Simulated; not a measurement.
# ScAl2: tests of the settings

Aim, for ScAl2: test the k-point mesh on the displaced cell.

Computed with an electronic-structure code (DFT PBEsol, scalar-relativistic, plane waves, PAW, unless a step's input says otherwise).

## Step 1: The structure to begin with

The structure is cubic, space group Fd-3m (No. 227). Conventional cell: a = 7.555 Å, b = 7.555 Å, c = 7.555 Å, α = 90.00°, β = 90.00°, γ = 90.00°. Sc (site symmetry -43m) has 12 Al at 3.13 Å and 4 Sc at 3.27 Å in its first shell of neighbours. Around Al (site symmetry -3m) lie 6 Al at 2.67 Å and 6 Sc at 3.13 Å.

Coordinates:

```xyz
6
Lattice="0.0000 3.7777 3.7777 3.7777 0.0000 3.7777 3.7777 3.7777 0.0000" Properties=species:S:1:pos:R:3 pbc="T T T"
Sc    3.7777    3.7777    3.7777
Sc    5.6665    5.6665    5.6665
Al    0.9444    0.9444    0.9444
Al    0.9444    2.8332    2.8332
Al    2.8332    0.9444    2.8332
Al    2.8332    2.8332    0.9444
```

The structure comes from the Materials Project (structure only); it is used as listed.

## Step 2: The base input

input.yaml

```yaml
crystal:
  lattice:
    - [0.0, 3.7776526849, 3.7776526849]
    - [3.7776526849, 0.0, 3.7776526849]
    - [3.7776526849, 3.7776526849, 0.0]
  atoms:
    - { symbol: Sc, position: [0.5, 0.5, 0.5] }
    - { symbol: Sc, position: [0.75, 0.75, 0.75] }
    - { symbol: Al, position: [0.125, 0.125, 0.125] }
    - { symbol: Al, position: [0.625, 0.125, 0.125] }
    - { symbol: Al, position: [0.125, 0.625, 0.125] }
    - { symbol: Al, position: [0.125, 0.125, 0.625] }
basis:
  ecutwfc: 420
kpoints:
  mp_grid: { grid: [8, 8, 8] }
hamiltonian:
  xc: pbesol
scf:
  occupations: { method: gaussian, width: 0.1 }
output:
  forces: true
  stress: true
  eigenvalues: true
  populations: true
  write_density: true
  write_potential: true
  elf: true
  volumetric_format: npy
```


The runs on the displaced cell use a copy made earlier, with the atoms moved and the axes strained (about 1 %) at random, so that forces and shear stress do not vanish.

## Step 3: K-point mesh on the displaced cell: 1×1×1

input.yaml

```yaml
crystal:
  lattice:
    - [-0.0394514353, 3.730531463, 3.7455902361]
    - [3.7689344287, -0.0506590213, 3.7567978222]
    - [3.7709858887, 3.7437905091, -0.0527104813]
  atoms:
    - { symbol: Sc, position: [0.5227941618, 0.4986130679, 0.4881348473] }
    - { symbol: Sc, position: [0.7298280312, 0.7588573922, 0.7540102219] }
    - { symbol: Al, position: [0.1031493139, 0.1186973092, 0.1398684433] }
    - { symbol: Al, position: [0.6292448432, 0.1420895101, 0.0902557737] }
    - { symbol: Al, position: [0.1282378531, 0.5969920162, 0.1350130824] }
    - { symbol: Al, position: [0.1444938371, 0.1635542221, 0.6380465752] }
basis:
  ecutwfc: 420
kpoints:
  mp_grid: { grid: [1, 1, 1] }
hamiltonian:
  xc: pbesol
scf:
  occupations: { method: gaussian, width: 0.1 }
output:
  forces: true
  stress: true
  eigenvalues: true
```

Launch:

```
$ dft run input.yaml --threads 1 --pin off --max-ram 2560MiB --backend cpu --events-out ev --progress --plain --runs-dir out
```

Output, cut to the lines that bear on the results:

```text
Warning: RAYON_NUM_THREADS=1 ignored (pool sized by the plan → 1); use --threads N
[...]
Pseudopotentials: kind: paw
Pseudopotential: Sc, paw, valence charge 11, recommended cutoff 420 eV (normal), Sc.paw
Pseudopotential: Al, paw, valence charge 3, recommended cutoff 420 eV (normal), Al.paw
Functional definition: PBEsol
[...]
Crystal: 6 atoms, lattice volume = 107.712 Å³
Basis set: ecut = 420 eV, 2093 PW (Γ), exchange–correlation on 72×72×72 points (8 copies of the dense FFT grid, shifted against one another)
Bands: 23, of which v1, the nominal top of the filled ones, is band 17 counted from 1 (16 counted from 0)
Symmetry: 1 space group operations
Space group: P1 (ITA 1), of the structure as read, at distance tolerance 4.8e-5 Å
k-points: 1
[...]
SCF iter   1: F=—  HF=-6322.295070 eV  |F-HF|=—  |Δ(HF+E_count)|=         —  Δρ=2.66e-2  dr2=2.39e0  ethr=1.77e-3  ⟨swp⟩=8.0  Hψ=143  notcnv=0
[...]
SCF iter   9: F=-6321.809481 eV  HF=-6321.809481 eV  |F-HF|=2.50e-8  |Δ(HF+E_count)|=   8.48e-8  Δρ=6.56e-6  dr2=6.66e-8  ethr=2.94e-10  ⟨swp⟩=9.0  Hψ=95  notcnv=0
[...]
SCF converged after 9 iterations
Free energy (F): -6321.809481 eV
[...]
E sigma→0 (E₀):  -6321.753062 eV
Entropy (-TS):   -0.112838 eV (-18.806 meV/atom)
Fermi energy:    7.218383 eV
[...]
--- Forces (eV/Å), atoms counted from 1 ---
  atom   1  Sc     0.20612926    -0.37247414    -0.54101875
  atom   2  Sc    -0.47800305     0.67819865     0.29041119
  atom   3  Al     0.36522867     0.29201357     0.38326816
  atom   4  Al     0.62785372     0.52914920    -0.06854450
  atom   5  Al     0.26599760    -0.31388880     0.82076819
  atom   6  Al    -0.98720494    -0.81303593    -0.88485830
[...]
--- Stress (GPa, compression-positive) ---
        0.309518       1.016026       1.163769
        1.016026       1.796687       0.783295
        1.163769       0.783295       0.821670
  P = ⅓ Tr σ = 0.9760 GPa (9.760 kbar)
--- Band table (eV) ---
  k-point 0: bands = ["-40.6206", "-40.5701", "-19.4331", "-19.4149", "-19.3640", "-19.3001", "-19.2757", "-19.2495", "-0.4454", "5.5122", "6.2894", "6.3676", "6.5548", "6.6579", "6.7865", "6.8557", "7.2182", "7.2186", "9.3231", "10.7437", "10.7933", "11.0194", "11.4266"]
```

Wall time 2.3 s (1 thread of Intel Xeon at 2.50GHz (Skylake/Cascade Lake), shared host); peak memory 0.32 GiB.

Read-out: -1053.6255 eV/atom at zero smearing, pressure 0.98 GPa, largest force 1.555 eV/Å and no gap on the mesh.

## Step 4: K-point mesh on the displaced cell: 2×2×2

input.yaml, as its differences from that of step 3:

```diff
@@ -15,3 +15,3 @@
 kpoints:
-  mp_grid: { grid: [1, 1, 1] }
+  mp_grid: { grid: [2, 2, 2] }
 hamiltonian:
```

Launch:

```
$ dft run input.yaml --threads 1 --pin off --max-ram 2560MiB --backend cpu --events-out ev --progress --plain --runs-dir out
```

Output, cut to the lines that bear on the results:

```text
Warning: RAYON_NUM_THREADS=1 ignored (pool sized by the plan → 1); use --threads N
[...]
[... 4 set-up lines as earlier in the session ...]
[...]
Crystal: 6 atoms, lattice volume = 107.712 Å³
Basis set: ecut = 420 eV, 2093 PW (Γ), exchange–correlation on 72×72×72 points (8 copies of the dense FFT grid, shifted against one another)
Bands: 23, of which v1, the nominal top of the filled ones, is band 17 counted from 1 (16 counted from 0)
[... 2 set-up lines as earlier in the session ...]
k-points: 8
[...]
SCF iter   1: F=—  HF=-6323.193754 eV  |F-HF|=—  |Δ(HF+E_count)|=         —  Δρ=1.13e-2  dr2=4.59e-1  ethr=1.77e-3  ⟨swp⟩=6.2  Hψ=975  notcnv=0
[...]
SCF iter   7: F=-6323.092608 eV  HF=-6323.092608 eV  |F-HF|=2.01e-8  |Δ(HF+E_count)|=   6.46e-8  Δρ=4.84e-6  dr2=3.56e-8  ethr=2.94e-10  ⟨swp⟩=9.5  Hψ=702  notcnv=0
[...]
SCF converged after 7 iterations
Free energy (F): -6323.092608 eV
[...]
E sigma→0 (E₀):  -6323.085047 eV
Entropy (-TS):   -0.015122 eV (-2.520 meV/atom)
Fermi energy:    9.274291 eV
[...]
--- Forces (eV/Å), atoms counted from 1 ---
  atom   1  Sc     0.08448374    -0.04937837    -0.00792484
  atom   2  Sc     0.00222981     0.19018714     0.04954720
  atom   3  Al     0.50619969     1.28676896     0.10185575
  atom   4  Al    -0.07205233     0.23764174    -0.62781193
  atom   5  Al     0.73610778    -1.07744008     0.94793629
  atom   6  Al    -1.25699282    -0.58776278    -0.46359239
[...]
--- Stress (GPa, compression-positive) ---
        1.028722       1.477914       0.538257
        1.477914       2.489967       1.292220
        0.538257       1.292219       1.620082
  P = ⅓ Tr σ = 1.7129 GPa (17.129 kbar)
--- Band table (eV; the first three rows and the last of 8) ---
[... band rows left out ...]
[...]
```

Run time: 3.8 s. Hardware: 1 thread of Intel Xeon at 2.50GHz (Skylake/Cascade Lake), shared host; peak memory 0.36 GiB.

Read-out: -1053.8475 eV/atom at zero smearing, pressure 1.71 GPa, largest force 1.613 eV/Å and no gap on the mesh.

## Step 5: K-point mesh on the displaced cell set to 4×4×4

input.yaml, as its differences from that of step 4:

```diff
@@ -15,3 +15,3 @@
 kpoints:
-  mp_grid: { grid: [2, 2, 2] }
+  mp_grid: { grid: [4, 4, 4] }
 hamiltonian:
```

Launch:

```
$ dft run input.yaml --threads 1 --pin off --max-ram 2560MiB --backend cpu --events-out ev --progress --plain --runs-dir out
```

Output, cut to the lines that bear on the results:

```text
Warning: RAYON_NUM_THREADS=1 ignored (pool sized by the plan → 1); use --threads N
[...]
[... 4 set-up lines as earlier in the session ...]
[...]
Crystal: 6 atoms, lattice volume = 107.712 Å³
Basis set: ecut = 420 eV, 2093 PW (Γ), exchange–correlation on 72×72×72 points (8 copies of the dense FFT grid, shifted against one another)
Bands: 23, of which v1, the nominal top of the filled ones, is band 17 counted from 1 (16 counted from 0)
[... 2 set-up lines as earlier in the session ...]
k-points: 36 of 64 (time reversal used)
[...]
SCF iter   1: F=—  HF=-6323.493481 eV  |F-HF|=—  |Δ(HF+E_count)|=         —  Δρ=3.82e-3  dr2=1.76e-2  ethr=1.77e-3  ⟨swp⟩=6.1  Hψ=4405  notcnv=0
[...]
SCF iter   6: F=-6323.489170 eV  HF=-6323.489170 eV  |F-HF|=4.92e-9  |Δ(HF+E_count)|=   3.38e-8  Δρ=3.09e-6  dr2=1.12e-8  ethr=2.94e-10  ⟨swp⟩=8.6  Hψ=3276  notcnv=0
[...]
SCF converged after 6 iterations
Free energy (F): -6323.489170 eV
[...]
E sigma→0 (E₀):  -6323.480180 eV
Entropy (-TS):   -0.017981 eV (-2.997 meV/atom)
Fermi energy:    9.019440 eV
[...]
--- Forces (eV/Å), atoms counted from 1 ---
  atom   1  Sc     0.39182325    -0.31690335    -0.19740322
  atom   2  Sc    -0.19856229     0.40198900     0.37420397
  atom   3  Al     0.44583146     1.17606211     0.18999222
  atom   4  Al     0.01619248     0.41316383    -0.66911775
  atom   5  Al     0.72325285    -1.00849863     1.00896460
  atom   6  Al    -1.37853817    -0.66581006    -0.70663820
[...]
--- Stress (GPa, compression-positive) ---
        0.147924       1.292919       0.625017
        1.292919       1.831103       0.990703
        0.625017       0.990703       0.584289
  P = ⅓ Tr σ = 0.8544 GPa (8.544 kbar)
--- Band table (eV; the first three rows and the last of 36) ---
[... band rows left out ...]
[...]
```

It took 15 s on 1 thread of Intel Xeon at 2.50GHz (Skylake/Cascade Lake), shared host; peak memory 0.38 GiB.

This run gives -1053.9134 eV/atom at zero smearing, pressure 0.85 GPa, largest force 1.686 eV/Å and no gap on the mesh.

## Step 6: Summary: the k-point mesh on the displaced cell

ΔE: energy per atom at zero smearing, less that of the run at 6×6×6. Pressure is positive in compression.

```csv
mesh,ΔE (meV/atom),pressure (GPa),largest change of a force component (eV/Å),irreducible points,SCF cycles,CPU time
1×1×1,274,0.98,0.870,1,9,2.3 s
2×2×2,51.6,1.71,0.311,8,7,3.8 s
4×4×4,-14.3,0.85,0.028,36,6,15 s
6×6×6,0.00,0.77,0.000,112,6,48 s
```

Times: CPU seconds on a shared machine, a rough guide.

## Step 7: Results

| quantity | value |
| --- | --- |
| k-point mesh on the displaced cell: within 10 and 1 meV/atom of 6×6×6 from | none of the others; none of the others |

The energy still moves by 14.3 meV/atom between the last two values of the k-point mesh on the displaced cell, so 1 meV/atom is not shown to be reached. The error changes sign along the series, since a k mesh isn't variational, and a metal needs dense meshes to resolve its Fermi surface. Forces come within 0.01 eV/Å only at the reference itself.
